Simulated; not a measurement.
# P: freezing in a mode, part 2 of 2

The task, for P: freeze in mode 7 at growing amplitude.

DFT r2SCAN, scalar-relativistic, plane waves, PAW.

### Step 8. At x = 0.120 Å

input.yaml reads:

```yaml
crystal:
  lattice:
    - [3.28372772, 0.0, 0.0]
    - [0.0, 34.85703099, 0.0]
    - [0.0, 0.0, 4.63208471]
  atoms:
    - { symbol: P, position: [0.0, 0.9734459929, 0.6019919301] }
    - { symbol: P, position: [0.0, 0.0265540071, 0.3980080699] }
    - { symbol: P, position: [0.5, 0.0265540071, 0.1019919301] }
    - { symbol: P, position: [0.5, 0.9734459929, 0.8980080699] }
basis:
  ecutwfc: 500
kpoints:
  mp_grid: { grid: [8, 1, 6] }
hamiltonian:
  xc: r2scan
scf:
  occupations: { method: gaussian, width: 0.05 }
output:
  forces: true
  stress: true
  eigenvalues: true
```

Started as:

```sh
> dft run input.yaml --threads 2 --pin off --max-ram 5120MiB --backend cpu --events-out ev --progress --plain --runs-dir out
```

The log of the run, cut to the lines that bear on the results:

```text
Warning: RAYON_NUM_THREADS=2 ignored (pool sized by the plan → 2); use --threads N
[...]
Pseudopotentials: kind: paw
Pseudopotential: P, paw, valence charge 5, recommended cutoff 500 eV (meta_gga), P.paw
Functional definition: r2SCAN
[...]
Crystal: 4 atoms, lattice volume = 530.193 Å³
Basis set: ecut = 500 eV, 13393 PW (Γ), exchange–correlation on 96×1024×144 points (64 copies of the dense FFT grid, shifted against one another)
Bands: 14, of which v1, the nominal top of the filled ones, is band 10 counted from 1 (9 counted from 0)
Symmetry: 8 space group operations
Space group: Pmna (ITA 53), of the structure as read, at distance tolerance 8.1e-5 Å
k-points: 20 of 48
[...]
SCF iter   1: F=—  HF=-3035.974669 eV  |F-HF|=—  |Δ(HF+E_count)|=         —  Δρ=2.03e-3  dr2=3.07e-2  dr2_τ=5.55e-2  ethr=1.77e-3  ⟨swp⟩=12.2  Hψ=2855  notcnv=0
[...]
SCF iter   6: F=-3036.005959 eV  HF=-3036.005959 eV  |F-HF|=2.45e-7  |Δ(HF+E_count)|=   4.85e-6  Δρ=3.09e-6  dr2=4.61e-8  dr2_τ=1.24e-9  ethr=5.00e-10  ⟨swp⟩=7.2  Hψ=1976  notcnv=0
[...]
SCF converged after 6 iterations
Free energy (F): -3036.005959 eV
[...]
E sigma→0 (E₀):  -3036.005959 eV
Fermi energy:    -2.855844 eV
[...]
--- Forces (eV/Å), atoms counted from 1 ---
  atom   1  P      0.00000000    -2.18648423    -0.34219636
  atom   2  P      0.00000000     2.18648423     0.34219636
  atom   3  P      0.00000000     2.18648423    -0.34219636
  atom   4  P      0.00000000    -2.18648423     0.34219636
[...]
--- Stress (GPa, compression-positive) ---
        0.705351       0.000000       0.000000
        0.000000       2.446359       0.000000
        0.000000       0.000000       1.500435
  P = ⅓ Tr σ = 1.5507 GPa (15.507 kbar)
--- Band table (eV; the first three rows and the last of 20) ---
  k-point 0: bands = ["-20.3644", "-17.1009", "-14.2910", "-10.0131", "-8.8498", "-8.1825", "-7.8440", "-6.0857", "-4.8916", "-3.5115", "-2.2905", "-1.5460", "-1.0346", "-0.6955"]
[...]
```

Run time: 15 s. Hardware: 2 threads of Arm Neoverse V1, shared host; peak memory 1.6 GiB.

### Step 9. Point x = -0.090 Å

input.yaml reads:

```yaml
crystal:
  lattice:
    - [3.28372772, 0.0, 0.0]
    - [0.0, 34.85703099, 0.0]
    - [0.0, 0.0, 4.63208471]
  atoms:
    - { symbol: P, position: [0.0, 0.9678730078, 0.5847698124] }
    - { symbol: P, position: [0.0, 0.0321269922, 0.4152301876] }
    - { symbol: P, position: [0.5, 0.0321269922, 0.0847698124] }
    - { symbol: P, position: [0.5, 0.9678730078, 0.9152301876] }
basis:
  ecutwfc: 500
kpoints:
  mp_grid: { grid: [8, 1, 6] }
hamiltonian:
  xc: r2scan
scf:
  occupations: { method: gaussian, width: 0.05 }
output:
  forces: true
  stress: true
  eigenvalues: true
```

Started as:

```sh
> dft run input.yaml --threads 2 --pin off --max-ram 5120MiB --backend cpu --events-out ev --progress --plain --runs-dir out
```

The log of the run, cut to the lines that bear on the results:

```text
[...]
SCF converged after 6 iterations
Free energy (F): -3036.340769 eV
[...]
E sigma→0 (E₀):  -3036.340769 eV
Fermi energy:    -3.136733 eV
[...]
--- Forces (eV/Å), atoms counted from 1 ---
  atom   1  P      0.00000000     0.87671262     0.53873846
  atom   2  P      0.00000000    -0.87671262    -0.53873846
  atom   3  P      0.00000000    -0.87671262     0.53873846
  atom   4  P      0.00000000     0.87671262    -0.53873846
[...]
--- Stress (GPa, compression-positive) ---
       -0.175358       0.000000       0.000000
        0.000000      -1.186713       0.000000
        0.000000       0.000000      -0.702984
  P = ⅓ Tr σ = -0.6884 GPa (-6.884 kbar)
--- Band table (eV; the first three rows and the last of 20) ---
  k-point 0: bands = ["-18.6455", "-16.4679", "-12.4326", "-9.1275", "-8.5250", "-7.8248", "-6.3932", "-5.3521", "-5.0094", "-3.4102", "-2.8633", "-1.0803", "-0.1547", "0.4911"]
[...]
```

It took 15 s on 2 threads of Arm Neoverse V1, shared host; peak memory 1.6 GiB.

### Step 10. Point x = 0.060 Å

input.yaml reads:

```yaml
crystal:
  lattice:
    - [3.28372772, 0.0, 0.0]
    - [0.0, 34.85703099, 0.0]
    - [0.0, 0.0, 4.63208471]
  atoms:
    - { symbol: P, position: [0.0, 0.9718537115, 0.597071325] }
    - { symbol: P, position: [0.0, 0.0281462885, 0.402928675] }
    - { symbol: P, position: [0.5, 0.0281462885, 0.097071325] }
    - { symbol: P, position: [0.5, 0.9718537115, 0.902928675] }
basis:
  ecutwfc: 500
kpoints:
  mp_grid: { grid: [8, 1, 6] }
hamiltonian:
  xc: r2scan
scf:
  occupations: { method: gaussian, width: 0.05 }
output:
  forces: true
  stress: true
  eigenvalues: true
```

Started as:

```sh
> dft run input.yaml --threads 2 --pin off --max-ram 5120MiB --backend cpu --events-out ev --progress --plain --runs-dir out
```

The log of the run, cut to the lines that bear on the results:

```text
Warning: RAYON_NUM_THREADS=2 ignored (pool sized by the plan → 2); use --threads N
[...]
[... 3 set-up lines as earlier in the session ...]
[...]
Crystal: 4 atoms, lattice volume = 530.193 Å³
Basis set: ecut = 500 eV, 13393 PW (Γ), exchange–correlation on 96×1024×144 points (64 copies of the dense FFT grid, shifted against one another)
Bands: 14, of which v1, the nominal top of the filled ones, is band 10 counted from 1 (9 counted from 0)
[... 2 set-up lines as earlier in the session ...]
k-points: 20 of 48
[...]
SCF iter   1: F=—  HF=-3036.357441 eV  |F-HF|=—  |Δ(HF+E_count)|=         —  Δρ=2.02e-3  dr2=3.21e-2  dr2_τ=4.29e-2  ethr=1.77e-3  ⟨swp⟩=10.3  Hψ=2565  notcnv=0
[...]
SCF iter   6: F=-3036.385462 eV  HF=-3036.385462 eV  |F-HF|=1.11e-7  |Δ(HF+E_count)|=   3.21e-6  Δρ=2.15e-6  dr2=2.34e-8  dr2_τ=5.64e-10  ethr=5.00e-10  ⟨swp⟩=9.9  Hψ=1851  notcnv=0
[...]
SCF converged after 6 iterations
Free energy (F): -3036.385462 eV
[...]
E sigma→0 (E₀):  -3036.385462 eV
Fermi energy:    -2.749613 eV
[...]
--- Forces (eV/Å), atoms counted from 1 ---
  atom   1  P      0.00000000    -0.98913413    -0.32201901
  atom   2  P      0.00000000     0.98913413     0.32201901
  atom   3  P      0.00000000     0.98913413    -0.32201901
  atom   4  P      0.00000000    -0.98913413     0.32201901
[...]
--- Stress (GPa, compression-positive) ---
        0.370957       0.000000       0.000000
        0.000000       1.173062       0.000000
        0.000000       0.000000       0.744503
  P = ⅓ Tr σ = 0.7628 GPa (7.628 kbar)
--- Band table (eV; the first three rows and the last of 20) ---
  k-point 0: bands = ["-19.8673", "-16.9298", "-13.7293", "-9.7867", "-8.5346", "-8.0477", "-7.6627", "-5.7821", "-5.0228", "-3.4666", "-2.0166", "-1.9623", "-0.8084", "-0.3173"]
[...]
```

Wall time 15 s (2 threads of Arm Neoverse V1, shared host); peak memory 1.6 GiB.

### Step 11. At x = -0.030 Å

input.yaml reads:

```yaml
crystal:
  lattice:
    - [3.28372772, 0.0, 0.0]
    - [0.0, 34.85703099, 0.0]
    - [0.0, 0.0, 4.63208471]
  atoms:
    - { symbol: P, position: [0.0, 0.9694652893, 0.5896904175] }
    - { symbol: P, position: [0.0, 0.0305347107, 0.4103095825] }
    - { symbol: P, position: [0.5, 0.0305347107, 0.0896904175] }
    - { symbol: P, position: [0.5, 0.9694652893, 0.9103095825] }
basis:
  ecutwfc: 500
kpoints:
  mp_grid: { grid: [8, 1, 6] }
hamiltonian:
  xc: r2scan
scf:
  occupations: { method: gaussian, width: 0.05 }
output:
  forces: true
  stress: true
  eigenvalues: true
```

Started as:

```sh
> dft run input.yaml --threads 2 --pin off --max-ram 5120MiB --backend cpu --events-out ev --progress --plain --runs-dir out
```

The log of the run, cut to the lines that bear on the results:

```text
[...]
SCF converged after 6 iterations
Free energy (F): -3036.503690 eV
[...]
E sigma→0 (E₀):  -3036.503690 eV
Fermi energy:    -2.984165 eV
[...]
--- Forces (eV/Å), atoms counted from 1 ---
  atom   1  P      0.00000000     0.30096357     0.10076593
  atom   2  P      0.00000000    -0.30096357    -0.10076593
  atom   3  P      0.00000000    -0.30096357     0.10076593
  atom   4  P      0.00000000     0.30096357    -0.10076593
[...]
--- Stress (GPa, compression-positive) ---
       -0.000185       0.000000       0.000000
        0.000000      -0.387175       0.000000
        0.000000       0.000000      -0.177446
  P = ⅓ Tr σ = -0.1883 GPa (-1.883 kbar)
--- Band table (eV; the first three rows and the last of 20) ---
  k-point 0: bands = ["-19.1224", "-16.6535", "-12.9221", "-9.4009", "-8.3397", "-8.0888", "-6.8886", "-5.3153", "-5.2205", "-3.4397", "-2.5286", "-1.4714", "-0.4236", "0.1973"]
[...]
```

Wall time 15 s (2 threads of Arm Neoverse V1, shared host); peak memory 1.6 GiB.

### Step 12. Point x = 0.105 Å

input.yaml reads:

```yaml
crystal:
  lattice:
    - [3.28372772, 0.0, 0.0]
    - [0.0, 34.85703099, 0.0]
    - [0.0, 0.0, 4.63208471]
  atoms:
    - { symbol: P, position: [0.0, 0.9730479226, 0.6007617788] }
    - { symbol: P, position: [0.0, 0.0269520774, 0.3992382212] }
    - { symbol: P, position: [0.5, 0.0269520774, 0.1007617788] }
    - { symbol: P, position: [0.5, 0.9730479226, 0.8992382212] }
basis:
  ecutwfc: 500
kpoints:
  mp_grid: { grid: [8, 1, 6] }
hamiltonian:
  xc: r2scan
scf:
  occupations: { method: gaussian, width: 0.05 }
output:
  forces: true
  stress: true
  eigenvalues: true
```

Started as:

```sh
> dft run input.yaml --threads 2 --pin off --max-ram 5120MiB --backend cpu --events-out ev --progress --plain --runs-dir out
```

The log of the run, cut to the lines that bear on the results:

```text
[...]
SCF converged after 6 iterations
Free energy (F): -3036.126246 eV
[...]
E sigma→0 (E₀):  -3036.126246 eV
Fermi energy:    -2.826618 eV
[...]
--- Forces (eV/Å), atoms counted from 1 ---
  atom   1  P      0.00000000    -1.85991964    -0.36309704
  atom   2  P      0.00000000     1.85991964     0.36309704
  atom   3  P      0.00000000     1.85991964    -0.36309704
  atom   4  P      0.00000000    -1.85991964     0.36309704
[...]
--- Stress (GPa, compression-positive) ---
        0.614006       0.000000       0.000000
        0.000000       2.112173       0.000000
        0.000000       0.000000       1.297762
  P = ⅓ Tr σ = 1.3413 GPa (13.413 kbar)
--- Band table (eV; the first three rows and the last of 20) ---
  k-point 0: bands = ["-20.2412", "-17.0598", "-14.1502", "-9.9596", "-8.7705", "-8.0532", "-7.8956", "-6.0111", "-4.9242", "-3.4950", "-2.2333", "-1.6526", "-0.9813", "-0.5992"]
[...]
```

It took 15 s on 2 threads of Arm Neoverse V1, shared host; peak memory 1.6 GiB.

### Step 13. The scan collected

The scan, with free energies counted from the undisturbed cell:

| x (Å) | ΔE (meV/cell) | force along the mode (eV/Å) | pressure (GPa) | gap on the mesh (eV) |
| --- | --- | --- | --- | --- |
| -0.120 | 316.7 | 5.242 | -0.9 | 0.37 |
| -0.090 | 176.8 | 4.062 | -0.7 | 0.55 |
| -0.060 | 74.4 | 2.741 | -0.5 | 0.73 |
| -0.030 | 13.9 | 1.267 | -0.2 | 0.91 |
| 0.000 | 0.0 | -0.369 | 0.1 | 1.10 |
| 0.030 | 37.7 | -2.173 | 0.4 | 1.30 |
| 0.060 | 132.1 | -4.149 | 0.8 | 1.43 |
| 0.090 | 288.4 | -6.297 | 1.1 | 1.27 |
| 0.105 | 391.3 | -7.434 | 1.3 | 1.19 |
| 0.120 | 511.6 | -8.610 | 1.6 | 1.10 |

### Step 14. Summary of results

What follows sums up all 2 parts.

| quantity | value |
| --- | --- |
| harmonic wavenumber of the mode | 355 cm⁻¹ |
| the same from the force at an amplitude of 0.030 Å | 355 cm⁻¹ |

In words: The force at the smallest amplitude gives 355 cm⁻¹ against 355 cm⁻¹ from the phonon run, so the curve is close to a parabola there. The undisturbed cell stays the lowest of the sampled points. The gap on the mesh stays between 0.37 and 1.43 eV. The cell holds empty space of several Å, a single layer or slab in vacuum, so volume, pressure and the long edge depend on that space.
